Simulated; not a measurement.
# ScAsS: from a guess to a relaxed structure, part 3 of 3

Where does this trial cell of ScAsS go when cell and atoms are let free?

DFT PBE, scalar-relativistic, plane waves, PAW. The steps go on from the part before.

**6. Relaxation repeated from the relaxed cell**

Contents of input.yaml:

```yaml
crystal:
  lattice:
    - [3.4719054933, 0.0, 0.0]
    - [-1.7359527467, 3.0067583568, 0.0]
    - [0.0, 0.0, 6.8408196935]
  atoms:
    - { symbol: Sc, position: [0.0, 0.0, 0.0416078454] }
    - { symbol: As, position: [0.6666666667, 0.3333333333, 0.7154933224] }
    - { symbol: S, position: [0.3333333333, 0.6666666667, 0.2428988322] }
basis:
  ecutwfc: 420
kpoints:
  mp_grid: { grid: [18, 18, 8] }
hamiltonian:
  xc: pbe
scf:
  occupations: { method: gaussian, width: 0.1 }
output:
  forces: true
  stress: true
  eigenvalues: true
relax:
  adjacent_minimum: "off"
  f_tol: 0.01
  max_steps: 80
  cell: { stress_tol: 0.05 }
```

Launch:

```
$ dft run input.yaml --threads 1 --pin off --max-ram 2560MiB --backend cpu --events-out ev --progress --plain --runs-dir out
```

What it wrote, cut to the lines that bear on the results:

```text
Warning: RAYON_NUM_THREADS=1 ignored (pool sized by the plan → 1); use --threads N
[...]
Pseudopotentials: kind: paw
Pseudopotential: Sc, paw, valence charge 11, recommended cutoff 420 eV (normal), Sc.paw
Pseudopotential: As, paw, valence charge 15, recommended cutoff 420 eV (normal), As.paw
Pseudopotential: S, paw, valence charge 6, recommended cutoff 420 eV (normal), S.paw
Functional definition: PBE
[...]
Crystal: 3 atoms, lattice volume = 71.413 Å³
[...]
  F+E_penalty+E_count = -7896.45116172 eV   max|allowed force component| = 1.731e-3 eV/Å   (the final SCF, on the basis selected at the relaxed cell)
  cell:  # Å, volume = 71.4126 Å³
    - [3.471905493336637, 2.886752770136556e-11, 0.0]
    - [-1.7359527466933184, 3.0067583567538376, 0.0]
    - [0.0, 0.0, 6.8408196935]
  atoms:
    - { symbol: Sc, position: [0.0, 0.0, 0.0416078454] }
    - { symbol: As, position: [0.6666666666666666, 0.33333333333333326, 0.7154933223999999] }
    - { symbol: S, position: [0.3333333333333333, 0.6666666666666665, 0.24289883219999997] }
```

Run time: 2.5 min. Hardware: 1 thread of Intel Xeon at 2.50GHz (Skylake/Cascade Lake), shared host; peak memory 0.7 GiB.

The steps of the relaxation:

```
step  energy from step 1 (eV/cell)  largest force component (eV/Å)  pressure (GPa)  volume (Å³)
   1                        0.0000                          0.0017            0.02        71.41
   2                        0.0000                          0.0017            0.02        71.41
```

Step 1 is the start. Step 2 repeats the geometry before it on a plane-wave basis chosen anew for that cell, so its energy need not be comparable with the rows above.

|  | before | after | change |
| --- | --- | --- | --- |
| a (Å) | 3.472 | 3.472 | 0.0 % |
| b (Å) | 3.472 | 3.472 | 0.0 % |
| c (Å) | 6.841 | 6.841 | 0.0 % |
| volume (Å³/atom) | 23.80 | 23.80 | 0.0 % |
| shortest distance (Å) | 2.432 | 2.432 | 0.0 % |
| space group (0.01 Å) | P3m1 | P3m1 | same |

Forces and stress were held to the start's 6 operations: a distortion of lower symmetry was not tested.

**7. Results**

What follows sums up all 3 parts. Changes of volume or cell count from the first structure of part 1.

| quantity | value |
| --- | --- |
| symmetry at the end (tolerance 0.05 Å) | space group P3m1 (No. 156) |
| conventional cell | a = 3.472 Å, b = 3.472 Å, c = 6.841 Å, α = 90.00°, β = 90.00°, γ = 120.00° |
| volume | 23.80 Å³/atom |
| energy over the elements | -0.81 eV/atom |
| gap on the mesh | none (metal) |

The space group P3m1 (No. 156) is kept, and the volume per atom grows by 13.8 % from the first guess. It lies below the elements, which doesn't yet make it stable: competing phases were not computed in this session. No finished test with a distortion of lower symmetry is shown, so the end may be a saddle point. Layers here are held mostly by dispersion, which this level lacks, so their spacing and the stiffness across them are unreliable there. Other magnetic orders were not searched.
